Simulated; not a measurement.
# Li2S: energies, forces and stress near the listed structure, part 2 of 2

Aim: see how energy, forces, stress and gap of Li2S answer to moves of single atoms, random distortions, further strains and shifts, distortions that keep the symmetry. Nothing is relaxed unless a step says so.

DFT PBE, scalar-relativistic, plane waves, PAW.

### 7 A single atom displaced

Against the listed cell: atom 2 (Li) moved by 0.09 Å.

input.yaml reads:

```yaml
crystal:
  lattice:
    - [0.0, 2.854, 2.854]
    - [2.854, 0.0, 2.854]
    - [2.854, 2.854, 0.0]
  atoms:
    - { symbol: Li, position: [0.25, 0.25, 0.25] }
    - { symbol: Li, position: [0.7553801682, 0.772885424, 0.7312666433] }
    - { symbol: S, position: [0.0, 0.0, 0.0] }
basis:
  ecutwfc: 420
kpoints:
  mp_grid: { grid: [8, 8, 8] }
hamiltonian:
  xc: pbe
scf:
  occupations: { method: gaussian, width: 0.02 }
output:
  forces: true
  stress: true
  eigenvalues: true
```

The log of the run (excerpt; [...] marks lines left out):

```text
Warning: RAYON_NUM_THREADS=1 ignored (pool sized by the plan → 1); use --threads N
[...]
Pseudopotentials: kind: paw
Pseudopotential: Li, paw, valence charge 3, recommended cutoff 420 eV (normal), Li.paw
Pseudopotential: S, paw, valence charge 6, recommended cutoff 420 eV (normal), S.paw
Functional definition: PBE
[...]
Crystal: 3 atoms, lattice volume = 46.493 Å³
Basis set: ecut = 420 eV, 893 PW (Γ), exchange–correlation on 54×54×54 points (8 copies of the dense FFT grid, shifted against one another)
Bands: 10, of which v1, the nominal top of the filled ones, is band 6 counted from 1 (5 counted from 0)
Symmetry: 1 space group operations
Space group: P1 (ITA 1), of the structure as read, at distance tolerance 3.6e-5 Å
k-points: 260 of 512 (time reversal used)
[...]
SCF iter   1: F=—  HF=-1315.496018 eV  |F-HF|=—  |Δ(HF+E_count)|=         —  Δρ=3.61e-4  dr2=6.52e-5  ethr=1.77e-3  ⟨swp⟩=5.1  Hψ=16305  notcnv=0
[...]
SCF iter   7: F=-1315.495698 eV  HF=-1315.495698 eV  |F-HF|=1.40e-8  |Δ(HF+E_count)|=   3.76e-8  Δρ=5.06e-6  dr2=1.89e-8  ethr=8.33e-10  ⟨swp⟩=4.0  Hψ=7169  notcnv=0
[...]
SCF converged after 7 iterations
Free energy (F): -1315.495698 eV
[...]
E sigma→0 (E₀):  -1315.495698 eV
Fermi energy:    4.032569 eV
[...]
--- Forces (eV/Å), atoms counted from 1 ---
  atom   1  Li     0.00983709    -0.03251188     0.06986803
  atom   2  Li    -0.01191356     0.09645005    -0.21260708
  atom   3  S      0.00207638    -0.06394049     0.14274188
[...]
--- Stress (GPa, compression-positive) ---
        0.020300       0.284424      -0.126491
        0.284424       0.026940      -0.001141
       -0.126491      -0.001141       0.054198
  P = ⅓ Tr σ = 0.0338 GPa (0.338 kbar)
--- Band table (eV; the first three rows and the last of 260) ---
  k-point 0: bands = ["-41.8677", "-41.8253", "-8.7078", "2.2284", "2.2976", "2.3721", "6.5385", "8.5035", "8.5123", "8.5626"]
[...]
```

Wall time 6.7 s (1 thread of an x86-64 CPU, shared host); peak memory 0.5 GiB.

Sizes of the forces (eV/Å): Li1 0.08, Li2 0.23, S3 0.16.

### 8 A change within the space group

Against the listed cell: strain xx, yy, zz, yz, xz, xy = +3.5, +3.5, +3.5, +0.0, +0.0, +0.0 %.

input.yaml reads:

```yaml
crystal:
  lattice:
    - [0.0, 2.95423248, 2.95423248]
    - [2.95423248, 0.0, 2.95423248]
    - [2.95423248, 2.95423248, 0.0]
  atoms:
    - { symbol: Li, position: [0.25, 0.25, 0.25] }
    - { symbol: Li, position: [0.75, 0.75, 0.75] }
    - { symbol: S, position: [0.0, 0.0, 0.0] }
basis:
  ecutwfc: 420
kpoints:
  mp_grid: { grid: [8, 8, 8] }
hamiltonian:
  xc: pbe
scf:
  occupations: { method: gaussian, width: 0.02 }
output:
  forces: true
  stress: true
  eigenvalues: true
```

The log of the run (excerpt; [...] marks lines left out):

```text
Warning: RAYON_NUM_THREADS=1 ignored (pool sized by the plan → 1); use --threads N
[...]
Pseudopotentials: kind: paw
Pseudopotential: Li, paw, valence charge 3, recommended cutoff 420 eV (normal), Li.paw
Pseudopotential: S, paw, valence charge 6, recommended cutoff 420 eV (normal), S.paw
Functional definition: PBE
[...]
Crystal: 3 atoms, lattice volume = 51.566 Å³
Basis set: ecut = 420 eV, 965 PW (Γ), exchange–correlation on 60×60×60 points (8 copies of the dense FFT grid, shifted against one another)
Bands: 10, of which v1, the nominal top of the filled ones, is band 6 counted from 1 (5 counted from 0)
Symmetry: 48 space group operations
Space group: Fm-3m (ITA 225), of the structure as read, at distance tolerance 3.7e-5 Å
k-points: 29 of 512
[...]
SCF iter   1: F=—  HF=-1315.445592 eV  |F-HF|=—  |Δ(HF+E_count)|=         —  Δρ=3.25e-4  dr2=6.18e-5  ethr=1.77e-3  ⟨swp⟩=5.3  Hψ=1791  notcnv=0
[...]
SCF iter   6: F=-1315.445650 eV  HF=-1315.445650 eV  |F-HF|=6.00e-8  |Δ(HF+E_count)|=   2.38e-7  Δρ=9.57e-6  dr2=7.88e-8  ethr=8.33e-10  ⟨swp⟩=2.3  Hψ=999  notcnv=0
[...]
SCF converged after 6 iterations
Free energy (F): -1315.445650 eV
[...]
E sigma→0 (E₀):  -1315.445650 eV
Fermi energy:    3.347320 eV
[...]
--- Forces (eV/Å), atoms counted from 1 ---
  atom   1  Li     0.00000000     0.00000000     0.00000000
  atom   2  Li     0.00000000     0.00000000    -0.00000000
  atom   3  S     -0.00000000     0.00000000    -0.00000000
[...]
--- Stress (GPa, compression-positive) ---
       -3.480280       0.000000       0.000000
        0.000000      -3.480280      -0.000000
        0.000000      -0.000000      -3.480280
  P = ⅓ Tr σ = -3.4803 GPa (-34.803 kbar)
--- Band table (eV; the first three rows and the last of 29) ---
  k-point 0: bands = ["-42.7645", "-42.7369", "-9.1296", "1.6268", "1.6268", "1.6268", "5.3659", "7.7777", "7.7777", "7.7777"]
[...]
```

It took 0.74 s on 1 thread of an x86-64 CPU, shared host; peak memory 0.36 GiB.

### 9 A distortion that keeps the symmetry

Against the listed cell: strain xx, yy, zz, yz, xz, xy = +2.4, +2.4, +2.4, +0.0, +0.0, +0.0 %.

input.yaml, as its differences from that of step 8:

```diff
@@ -2,5 +2,5 @@
   lattice:
-    - [0.0, 2.95423248, 2.95423248]
-    - [2.95423248, 0.0, 2.95423248]
-    - [2.95423248, 2.95423248, 0.0]
+    - [0.0, 2.92166834, 2.92166834]
+    - [2.92166834, 0.0, 2.92166834]
+    - [2.92166834, 2.92166834, 0.0]
   atoms:
@@ -21 +21,2 @@
   eigenvalues: true
+  populations: true
```

The log of the run (excerpt; [...] marks lines left out):

```text
Warning: RAYON_NUM_THREADS=1 ignored (pool sized by the plan → 1); use --threads N
[...]
Pseudopotentials: kind: paw
Pseudopotential: Li, paw, valence charge 3, recommended cutoff 420 eV (normal), Li.paw
Pseudopotential: S, paw, valence charge 6, recommended cutoff 420 eV (normal), S.paw
Functional definition: PBE
[...]
Crystal: 3 atoms, lattice volume = 49.880 Å³
Basis set: ecut = 420 eV, 941 PW (Γ), exchange–correlation on 60×60×60 points (8 copies of the dense FFT grid, shifted against one another)
Bands: 10, of which v1, the nominal top of the filled ones, is band 6 counted from 1 (5 counted from 0)
Symmetry: 48 space group operations
Space group: Fm-3m (ITA 225), of the structure as read, at distance tolerance 3.7e-5 Å
k-points: 29 of 512
[...]
SCF iter   1: F=—  HF=-1315.477375 eV  |F-HF|=—  |Δ(HF+E_count)|=         —  Δρ=3.52e-4  dr2=7.12e-5  ethr=1.77e-3  ⟨swp⟩=5.3  Hψ=1807  notcnv=0
[...]
SCF iter   6: F=-1315.477445 eV  HF=-1315.477445 eV  |F-HF|=5.97e-8  |Δ(HF+E_count)|=   2.41e-7  Δρ=9.73e-6  dr2=7.84e-8  ethr=8.33e-10  ⟨swp⟩=2.3  Hψ=1000  notcnv=0
[...]
SCF converged after 6 iterations
Free energy (F): -1315.477445 eV
[...]
E sigma→0 (E₀):  -1315.477445 eV
Fermi energy:    3.549409 eV
[...]
--- Forces (eV/Å), atoms counted from 1 ---
  atom   1  Li    -0.00000000     0.00000000    -0.00000000
  atom   2  Li    -0.00000000     0.00000000    -0.00000000
  atom   3  S     -0.00000000    -0.00000000    -0.00000000
[...]
--- Stress (GPa, compression-positive) ---
       -2.533315      -0.000000      -0.000000
        0.000000      -2.533315       0.000000
       -0.000000      -0.000000      -2.533315
  P = ⅓ Tr σ = -2.5333 GPa (-25.333 kbar)
--- Band table (eV; the first three rows and the last of 29) ---
  k-point 0: bands = ["-42.4807", "-42.4492", "-8.9996", "1.8344", "1.8344", "1.8344", "5.7287", "8.0101", "8.0101", "8.0101"]
[...]
--- Löwdin populations: 3 sites ---
  site symbol       q [e]
     0     Li      2.3590
     1     Li      2.3590
     2      S      7.1394
  spilling = 0.011882 (of n_electrons = 12.000000)
```

Run time: 0.88 s. Hardware: 1 thread of an x86-64 CPU, shared host; peak memory 0.37 GiB.

Site by site:

| atom | Löwdin electrons |
| --- | --- |
| Li1 | 2.36 |
| Li2 | 2.36 |
| S3 | 7.14 |

### 10 A distortion of lower symmetry

What differs from the listed cell: strain xx, yy, zz, yz, xz, xy = -3.7, -3.7, -3.7, -1.0, -1.0, +1.0 %; atoms moved by 0.03 Å root mean square, at most 0.04 Å.

input.yaml reads:

```yaml
crystal:
  lattice:
    - [0.0, 2.72060404, 2.72060404]
    - [2.72060404, 0.0, 2.72060404]
    - [2.77768404, 2.77768404, -0.05708]
  atoms:
    - { symbol: Li, position: [0.2462836014, 0.2462836014, 0.2611491959] }
    - { symbol: Li, position: [0.7537163986, 0.7537163986, 0.7388508041] }
    - { symbol: S, position: [0.0, 0.0, 0.0] }
basis:
  ecutwfc: 420
kpoints:
  mp_grid: { grid: [8, 8, 8] }
hamiltonian:
  xc: pbe
scf:
  occupations: { method: gaussian, width: 0.02 }
output:
  forces: true
  stress: true
  eigenvalues: true
```

The log of the run (excerpt; [...] marks lines left out):

```text
Warning: RAYON_NUM_THREADS=1 ignored (pool sized by the plan → 1); use --threads N
[...]
Pseudopotentials: kind: paw
Pseudopotential: Li, paw, valence charge 3, recommended cutoff 420 eV (normal), Li.paw
Pseudopotential: S, paw, valence charge 6, recommended cutoff 420 eV (normal), S.paw
Functional definition: PBE
[...]
Crystal: 3 atoms, lattice volume = 41.542 Å³
Basis set: ecut = 420 eV, 833 PW (Γ), exchange–correlation on 54×54×54 points (8 copies of the dense FFT grid, shifted against one another)
Bands: 10, of which v1, the nominal top of the filled ones, is band 6 counted from 1 (5 counted from 0)
Symmetry: 12 space group operations
Space group: R-3m (ITA 166), of the structure as read, at distance tolerance 3.5e-5 Å
k-points: 65 of 512
[...]
SCF iter   1: F=—  HF=-1315.419508 eV  |F-HF|=—  |Δ(HF+E_count)|=         —  Δρ=3.35e-4  dr2=3.72e-5  ethr=1.77e-3  ⟨swp⟩=5.1  Hψ=4169  notcnv=0
[...]
SCF iter   6: F=-1315.419043 eV  HF=-1315.419043 eV  |F-HF|=7.30e-8  |Δ(HF+E_count)|=   2.10e-7  Δρ=1.24e-5  dr2=9.80e-8  ethr=8.33e-10  ⟨swp⟩=2.3  Hψ=2232  notcnv=0
[...]
SCF converged after 6 iterations
Free energy (F): -1315.419043 eV
[...]
E sigma→0 (E₀):  -1315.419043 eV
Fermi energy:    4.829589 eV
[...]
--- Forces (eV/Å), atoms counted from 1 ---
  atom   1  Li    -0.05272017    -0.05272017     0.05272017
  atom   2  Li     0.05272017     0.05272017    -0.05272017
  atom   3  S      0.00000000    -0.00000000    -0.00000000
[...]
--- Stress (GPa, compression-positive) ---
        5.607092      -0.714666       0.714666
       -0.714666       5.607092       0.714666
        0.714666       0.714666       5.607092
  P = ⅓ Tr σ = 5.6071 GPa (56.071 kbar)
--- Band table (eV; the first three rows and the last of 65) ---
  k-point 0: bands = ["-40.8427", "-40.7776", "-8.1839", "3.0006", "3.2194", "3.2194", "7.9450", "9.1694", "9.5313", "9.5313"]
[...]
```

Run time: 1.1 s. Hardware: 1 thread of an x86-64 CPU, shared host; peak memory 0.37 GiB.

Sizes of the forces (eV/Å): Li1 0.09, Li2 0.09, S3 0.00.

### 11 Summary of results

This closing draws on all 2 parts.

| step | case | energy (meV/atom) | pressure (GPa) | largest force (eV/Å) | gap on the mesh (eV) |
| --- | --- | --- | --- | --- | --- |
| 2 | a distortion that keeps the symmetry | +0.0 | 5.3 | 0.00 | 3.31 |
| 3 | a change within a subgroup | -12.8 | -1.4 | 0.10 | 3.30 |
| 4 | a random distortion, cell strained | -0.8 | -2.2 | 0.28 | 3.28 |
| 5 | a change within the space group | +8.7 | -4.2 | 0.00 | 3.45 |
| 6 | a distortion that keeps the symmetry | -23.5 | 0.4 | 0.00 | 3.39 |
| 7 | a single atom displaced | -20.1 | 0.0 | 0.23 | 3.32 |
| 8 | a change within the space group | -3.4 | -3.5 | 0.00 | 3.44 |
| 9 | a distortion that keeps the symmetry | -14.0 | -2.5 | 0.00 | 3.43 |
| 10 | a distortion of lower symmetry | +5.4 | 5.6 | 0.09 | 3.22 |

Energies are counted from step 2, with the smearing taken to zero. 

Among the distorted cells of the listed formula and level the largest force, 0.28 eV/Å, acts on S3 in step 4. The pressure is 5.6 GPa in the smallest cell and -4.2 GPa in the largest; between them shape and moved atoms count too. Among the distorted cells of the listed formula and level the gap runs from 3.22 eV to 3.45 eV.

These are semilocal Kohn-Sham gaps, which aren't the measured quantity. Such gaps usually fall short of the measured ones.
